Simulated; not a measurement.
# YCu (Pm-3m): relaxations under a series of pressures

A script is to give relaxations under a series of pressures; the system is YCu (Pm-3m).

All numbers are computed with the Python package of the program. Level of theory: DFT r2SCAN, plane waves, PAW.

## Step 1: The system

It takes space group Pm-3m (No. 221, cubic). The conventional cell has a = 3.458 Å, b = 3.458 Å, c = 3.458 Å, α = 90.00°, β = 90.00°, γ = 90.00°. Around Y (site symmetry m-3m) lie 8 Cu at 2.99 Å. Cu (site symmetry m-3m) has 8 Y at 2.99 Å as nearest neighbours.

No structure file is read: the coordinates are typed or built in the script.

## Step 2: The code

ycu.py

```python
# -*- coding: utf-8 -*-
'''Cell of YCu under pressure.'''

import warnings

import dft as az
import numpy as np

def edges_and_angles(cell):
    cell = np.asarray(cell)
    a, b, c = np.linalg.norm(cell, axis=1)
    cosines = cell[1] @ cell[2] / (b * c), cell[0] @ cell[2] / (a * c), cell[0] @ cell[1] / (a * b)
    return (a, b, c, *np.degrees(np.arccos(cosines)))


def main():
    warnings.simplefilter('ignore', az.DeckWarning)

    cell = (
        az.Lattice.of([3.458115, 0.0, 0.0], [0.0, 3.458115, 0.0], [0.0, 0.0, 3.458115])
        .atom('Y', [0.0, 0.0, 0.0])
        .atom('Cu', [0.5, 0.5, 0.5])
    )

    base = (
        cell.calculation()
        .pseudopotentials('paw')
        .kpoints(length=22)
        .basis(600)
        .functional('r2SCAN')
        .occupations('fermi_dirac', width=0.05)
    )

    # H = F + PV, with 1 GPa A^3 = 1/160.21766 eV
    rows = []
    for pressure in [0, 5, 10, 20]:
        outcome = base.relax(cell=True, pressure=pressure).run()
        cell = outcome.lattice.cell_ang
        n_atoms = len(outcome.lattice.sites)
        volume = abs(np.linalg.det(cell)) / n_atoms
        enthalpy = outcome.report['free_energy_ev'] / n_atoms + pressure * volume / 160.21766
        rows.append((pressure, volume, enthalpy, *edges_and_angles(cell)))
        print(f'{pressure} GPa done: {volume:.4f} A^3/atom')

    print(' P (GPa)  V (A^3/atom)  H (eV/atom)     a       b       c')
    for row in rows:
        print('{:8.1f} {:12.4f} {:14.5f} {:7.4f} {:7.4f} {:7.4f}'.format(*row[:6]))
    p, v = np.array([row[0] for row in rows], float), np.array([row[1] for row in rows])
    print('mean bulk modulus between rows (GPa):', np.round(-np.diff(p) / np.diff(np.log(v)), 1))


if __name__ == '__main__':
    main()
```

## Step 3: The calls as engine input

The package turns the script's settings into the engine's input (first run):

```yaml
crystal:
  lattice:
    - [3.458115, 0.0, 0.0]
    - [0.0, 3.458115, 0.0]
    - [0.0, 0.0, 3.458115]
  atoms:
    - { symbol: "Y", position: [0.0, 0.0, 0.0] }
    - { symbol: Cu, position: [0.5, 0.5, 0.5] }
basis:
  ecutwfc: 600.0
kpoints:
  mp_grid:
    grid: [6, 6, 6]
hamiltonian:
  xc: r2scan
  pseudopotentials:
    kind: paw
scf:
  occupations:
    method: fermi_dirac
    width: 0.05
relax:
  cell:
    p_target: 0.0
```

## Step 4: Running it

On the command line:

```sh
$ python ycu.py
```

What it wrote:

```text
0 GPa done: 20.8251 A^3/atom
5 GPa done: 19.6402 A^3/atom
10 GPa done: 18.7170 A^3/atom
20 GPa done: 17.3441 A^3/atom
 P (GPa)  V (A^3/atom)  H (eV/atom)     a       b       c
     0.0      20.8251    -5245.71732  3.4664  3.4664  3.4664
     5.0      19.6402    -5245.08689  3.3993  3.3993  3.3993
    10.0      18.7170    -5244.48899  3.3452  3.3452  3.3452
    20.0      17.3441    -5243.36623  3.2613  3.2613  3.2613
mean bulk modulus between rows (GPa): [ 85.4 103.9 131.3]
```

Run time: 68 s. Hardware: 1 thread of Arm Neoverse V1, shared host; peak memory 0.54 GiB.

Lines on the test bed's own set-up are left out of the output.

A comment line of the script is reworded here; the code is as run.

## Step 5: The engine's runs

The 4 runs, in the order started:

```tsv
run	pressure asked (GPa)	energy from run 1 (meV/atom)	final volume (Å³/atom)	pressure (GPa)	SCF cycles in all	CPU time (s)
1	0	0.00	20.83	0.00	28	13
2	5	17.50	19.64	4.98	40	17
3	10	60.10	18.72	10.00	46	20
4	20	186.02	17.34	19.97	41	17
```

Energies are free energies F = E - TS of the smeared occupations. 

## Step 6: The relaxation of run 1, step by step

Step by step:

| step | energy from step 1 (eV/cell) | largest force component (eV/Å) | pressure (GPa) | volume (Å³) |
| --- | --- | --- | --- | --- |
| 1 | 0.0000 | 0.0000 | 0.54 | 41.35 |
| 2 | -0.0002 | 0.0000 | -0.36 | 41.85 |
| 3 | -0.0005 | 0.0000 | 0.00 | 41.65 |
| 4 | -0.0005 | 0.0000 | 0.00 | 41.65 |

Step 1 is the start. Step 4 repeats the geometry before it on a plane-wave basis chosen anew for that cell, so its energy need not be comparable with the rows above.

«Before» is this run's own start.

|  | before | after | change |
| --- | --- | --- | --- |
| a (Å) | 3.458 | 3.466 | +0.2 % |
| b (Å) | 3.458 | 3.466 | +0.2 % |
| c (Å) | 3.458 | 3.466 | +0.2 % |
| volume (Å³/atom) | 20.68 | 20.83 | +0.7 % |
| shortest distance (Å) | 2.995 | 3.002 | +0.2 % |
| space group (0.01 Å) | Pm-3m | Pm-3m | same |

The run keeps the 48 symmetry operations of the start, so it could not have lowered the symmetry.

## Step 7: The relaxation of run 4, step by step

Step by step:

```csv
step,E - E(step 1) (eV/cell),largest force component (eV/Å),pressure (GPa),volume (Å³)
1,0.0000,0.0000,0.54,41.35
2,0.2686,0.0000,16.28,35.60
3,0.3996,0.0000,20.95,34.46
4,0.3710,0.0000,19.97,34.69
5,0.3715,0.0000,19.97,34.69
```

Step 1 is the start. Step 5 repeats the geometry before it on a plane-wave basis chosen anew for that cell, so its energy need not be comparable with the rows above.

«Before» is this run's own start.

|  | before | after | change |
| --- | --- | --- | --- |
| a (Å) | 3.458 | 3.261 | -5.7 % |
| b (Å) | 3.458 | 3.261 | -5.7 % |
| c (Å) | 3.458 | 3.261 | -5.7 % |
| volume (Å³/atom) | 20.68 | 17.34 | -16.1 % |
| shortest distance (Å) | 2.995 | 2.824 | -5.7 % |
| space group (0.01 Å) | Pm-3m | Pm-3m | same |

Forces and stress were held to the start's 48 operations: a distortion of lower symmetry was not tested.

Under a set pressure the enthalpy E + pV is minimised, so E itself may rise.

## Step 8: Outcome

```
                                   quantity              value
bulk modulus between neighbouring pressures  85.4 to 131.3 GPa
                              runs compared                  4
                            range of energy    186.02 meV/atom
```

The crystal stiffens as it is compressed. The volume falls from 20.83 Å³ an atom at 0 GPa to 17.34 at 20 GPa, by 16.7 %. Between 0 and 5 GPa, -V dP/dV is about 85 GPa, a mean over that step. In run 1, over 2 moves the cell grew by 0.7 % in volume, and the space group stayed Pm-3m. In run 4, over 3 moves the cell shrank by 16.1 % in volume under the 20 GPa asked, and the space group stayed Pm-3m. What to keep in mind:
- At a fixed pressure a relaxation lowers the enthalpy F + PV, while F alone can rise.
- For a metal this k-point mesh is coarse: on a finer one energies can move by several to tens of meV an atom and pressures by half a GPa or more, differences at one mesh by less.
- This cell is a computed structure, which may not be the phase found in nature.
- Symmetry holds the cell in this phase, so another phase that may be stable under pressure is not reached.
